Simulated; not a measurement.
# Al3NiSn: one candidate of a structure search, part 2 of 2

Aim: relax a trial structure of Al3NiSn and see where it ends.

DFT PBE, scalar-relativistic, plane waves, PAW.

### 4 Full relaxation

The end of the coarse run is made exact in the group found at a tolerance of 0.06 Å and reduced to its primitive cell. The moments had died out, so spin is switched off.

input.yaml reads:

```yaml
crystal:
  lattice:
    - [4.5778305864, 0.0, 0.0]
    - [0.0, 4.5778305864, 0.0]
    - [0.0, 0.0, 4.5778305864]
  atoms:
    - { symbol: Al, position: [0.5, 0.0, 0.0] }
    - { symbol: Al, position: [0.0, 0.5, 0.0] }
    - { symbol: Al, position: [0.0, 0.0, 0.5] }
    - { symbol: Ni, position: [0.0, 0.0, 0.0] }
    - { symbol: Sn, position: [0.5, 0.5, 0.5] }
basis:
  ecutwfc: 420
kpoints:
  mp_grid: { grid: [8, 8, 8] }
hamiltonian:
  xc: pbe
scf:
  occupations: { method: gaussian, width: 0.1 }
output:
  forces: true
  stress: true
  eigenvalues: true
relax:
  adjacent_minimum: "off"
  f_tol: 0.01
  max_steps: 80
  cell: { stress_tol: 0.05 }
```

On the command line:

```console
> dft run input.yaml --threads 1 --pin off --max-ram 2048MiB --backend cpu --events-out ev --progress --plain --runs-dir out
```

Standard output, shortened:

```text
Warning: RAYON_NUM_THREADS=1 ignored (pool sized by the plan → 1); use --threads N
[...]
Pseudopotentials: kind: paw
Pseudopotential: Al, paw, valence charge 3, recommended cutoff 420 eV (normal), Al.paw
Pseudopotential: Ni, paw, valence charge 18, recommended cutoff 420 eV (normal), Ni.paw
Pseudopotential: Sn, paw, valence charge 14, recommended cutoff 420 eV (normal), Sn.paw
Functional definition: PBE
[...]
Crystal: 5 atoms, lattice volume = 95.935 Å³
Basis set: ecut = 420 eV, 1863 PW (Γ), exchange–correlation on 64×64×64 points (8 copies of the dense FFT grid, shifted against one another)
Bands: 26, of which v1, the nominal top of the filled ones, is band 21 counted from 1 (20 counted from 0)
Symmetry: 48 space group operations
Space group: Pm-3m (ITA 221), of the structure as read, at distance tolerance 4.6e-5 Å
k-points: 35 of 512
[...]
       -0.000000      -0.000000       0.002872
  P = ⅓ Tr σ = 0.0029 GPa (0.029 kbar)
--- Band table (eV; the first three rows and the last of 35) ---
[... band rows left out ...]
[...]
--- Relaxed structure (3 steps of the walk, 3 accepted, 1 SCFs on fresh bases) ---
  F+E_penalty+E_count = -13476.48392892 eV   max|allowed force component| = 3.211e-29 eV/Å   (the final SCF, on the basis selected at the relaxed cell)
  cell:  # Å, volume = 96.5214 Å³
    - [4.587131966007403, -8.185202263645752e-34, -2.5679065925163143e-34]
    - [-8.185202263645752e-34, 4.587131966007403, -2.5679065925163143e-34]
    - [-2.728400754548584e-34, -2.5679065925163143e-34, 4.587131966007403]
  atoms:
    - { symbol: Al, position: [0.5, 1.7606191508057624e-35, -4.207079986991215e-36] }
    - { symbol: Al, position: [-3.365663989593187e-35, 0.5, 4.557669985905403e-36] }
    - { symbol: Al, position: [-1.262123996097745e-35, -6.935108416045065e-36, 0.5] }
    - { symbol: Ni, position: [1.5425959952277067e-35, -1.0441008405209642e-35, -2.4541299924106067e-36] }
    - { symbol: Sn, position: [0.5, 0.5, 0.5] }
```

Run time: 19 s. Hardware: 1 thread of Intel Xeon Platinum 8488C (Sapphire Rapids), shared host; peak memory 0.48 GiB.

Step by step:

| step | energy from step 1 (eV/cell) | largest force component (eV/Å) | pressure (GPa) | volume (Å³) |
| --- | --- | --- | --- | --- |
| 1 | 0.0000 | 0.0000 | 0.46 | 95.94 |
| 2 | -0.0007 | 0.0000 | 0.14 | 96.34 |
| 3 | -0.0007 | 0.0000 | 0.00 | 96.52 |
| 4 | -0.0008 | 0.0000 | 0.00 | 96.52 |

Step 1 is the start. Step 4 repeats the geometry before it on a plane-wave basis chosen anew for that cell, so its energy need not be comparable with the rows above.

|  | before | after | change |
| --- | --- | --- | --- |
| a (Å) | 4.578 | 4.587 | +0.2 % |
| b (Å) | 4.578 | 4.587 | +0.2 % |
| c (Å) | 4.578 | 4.587 | +0.2 % |
| volume (Å³/atom) | 19.19 | 19.30 | +0.6 % |
| shortest distance (Å) | 2.289 | 2.294 | +0.2 % |
| space group (0.01 Å) | Pm-3m | Pm-3m | same |

The run keeps the 48 symmetry operations of the start, so it could not have lowered the symmetry.

### 5 Variant: ecutrho_ratio 9, dispersion d3bj

input.yaml reads:

```yaml
crystal:
  lattice:
    - [4.587131966, 0.0, 0.0]
    - [0.0, 4.587131966, 0.0]
    - [0.0, 0.0, 4.587131966]
  atoms:
    - { symbol: Al, position: [0.5, 0.0, 0.0] }
    - { symbol: Al, position: [0.0, 0.5, 0.0] }
    - { symbol: Al, position: [0.0, 0.0, 0.5] }
    - { symbol: Ni, position: [0.0, 0.0, 0.0] }
    - { symbol: Sn, position: [0.5, 0.5, 0.5] }
basis:
  ecutwfc: 420
  ecutrho_ratio: 9
kpoints:
  mp_grid: { grid: [8, 8, 8] }
hamiltonian:
  xc: pbe
  dispersion: d3bj
scf:
  occupations: { method: gaussian, width: 0.1 }
output:
  forces: true
  eigenvalues: true
  stress: true
```

On the command line:

```console
> dft run input.yaml --threads 1 --pin off --max-ram 2048MiB --backend cpu --events-out ev --progress --plain --runs-dir out
```

Standard output, shortened:

```text
Warning: RAYON_NUM_THREADS=1 ignored (pool sized by the plan → 1); use --threads N
[...]
Pseudopotentials: kind: paw
Pseudopotential: Al, paw, valence charge 3, recommended cutoff 420 eV (normal), Al.paw
Pseudopotential: Ni, paw, valence charge 18, recommended cutoff 420 eV (normal), Ni.paw
Pseudopotential: Sn, paw, valence charge 14, recommended cutoff 420 eV (normal), Sn.paw
Functional definition: PBE
[...]
Crystal: 5 atoms, lattice volume = 96.521 Å³
Basis set: ecut = 420 eV, 1863 PW (Γ), exchange–correlation on 96×96×96 points (8 copies of the dense FFT grid, shifted against one another)
Bands: 26, of which v1, the nominal top of the filled ones, is band 21 counted from 1 (20 counted from 0)
Symmetry: 48 space group operations
Space group: Pm-3m (ITA 221), of the structure as read, at distance tolerance 4.6e-5 Å
k-points: 35 of 512
[...]
SCF iter   1: F=—  HF=-13478.126472 eV  |F-HF|=—  |Δ(HF+E_count)|=         —  Δρ=3.72e-3  dr2=9.18e-3  ethr=1.77e-3  ⟨swp⟩=7.4  Hψ=4589  notcnv=0
[...]
SCF iter   7: F=-13478.126502 eV  HF=-13478.126502 eV  |F-HF|=2.35e-8  |Δ(HF+E_count)|=   2.62e-8  Δρ=5.44e-6  dr2=2.44e-8  ethr=2.44e-10  ⟨swp⟩=7.4  Hψ=4017  notcnv=0
[...]
SCF converged after 7 iterations
Free energy (F): -13478.126502 eV
[...]
E sigma→0 (E₀):  -13478.119726 eV
Entropy (-TS):   -0.013551 eV (-2.710 meV/atom)
Fermi energy:    8.986407 eV
[...]
--- Forces (eV/Å), atoms counted from 1 ---
  atom   1  Al    -0.00000000     0.00000000     0.00000000
  atom   2  Al     0.00000000     0.00000000     0.00000000
  atom   3  Al    -0.00000000     0.00000000    -0.00000000
  atom   4  Ni     0.00000000     0.00000000     0.00000000
  atom   5  Sn    -0.00000000    -0.00000000     0.00000000
[...]
--- Stress (GPa, compression-positive) ---
       -2.741792      -0.000000       0.000000
        0.000000      -2.741792       0.000000
        0.000000       0.000000      -2.741792
  P = ⅓ Tr σ = -2.7418 GPa (-27.418 kbar)
--- Band table (eV; the first three rows and the last of 35) ---
[... band rows left out ...]
[...]
```

Wall time 4.1 s (1 thread of Intel Xeon Platinum 8488C (Sapphire Rapids), shared host); peak memory 0.55 GiB.

```
    run     ending                                     energy change  pressure (GPa)  gap (eV)  force (eV/Å)  cycles   time
 step 4  converged                                                 0             0.0      0.00          0.00       -   19 s
variant  converged  -328.5 meV/atom (offset of the dispersion model)            -2.7      0.00          0.00       7  4.1 s
```

Changing the numerical grids and dispersion term moves the energy by -328.5 meV/atom, and the pressure goes from 0.0 to -2.7 GPa.

### 6 Outcome

The summary covers parts 1 to 2. Changes of volume or cell count from the first structure of part 1.

```
                              quantity                                                                      value
symmetry at the end (tolerance 0.05 Å)                                                space group Pm-3m (No. 221)
                     conventional cell  a = 4.587 Å, b = 4.587 Å, c = 4.587 Å, α = 90.00°, β = 90.00°, γ = 90.00°
                                volume                                                              19.30 Å³/atom
     energy over the elements, grey Sn                                                              -0.01 eV/atom
                       gap on the mesh                                                               none (metal)
```

What this shows: The space group Pm-3m (No. 221) is kept, and the volume per atom grows by 15.4 % from the first guess. The formation energy of this structure is too near zero to say whether it is bound against the elements. No finished test with a distortion of lower symmetry is shown, so the end may be a saddle point. A spin-polarised run here lost its starting moments, which speaks against magnetism, though one start doesn't rule it out. Other magnetic orders were not searched.
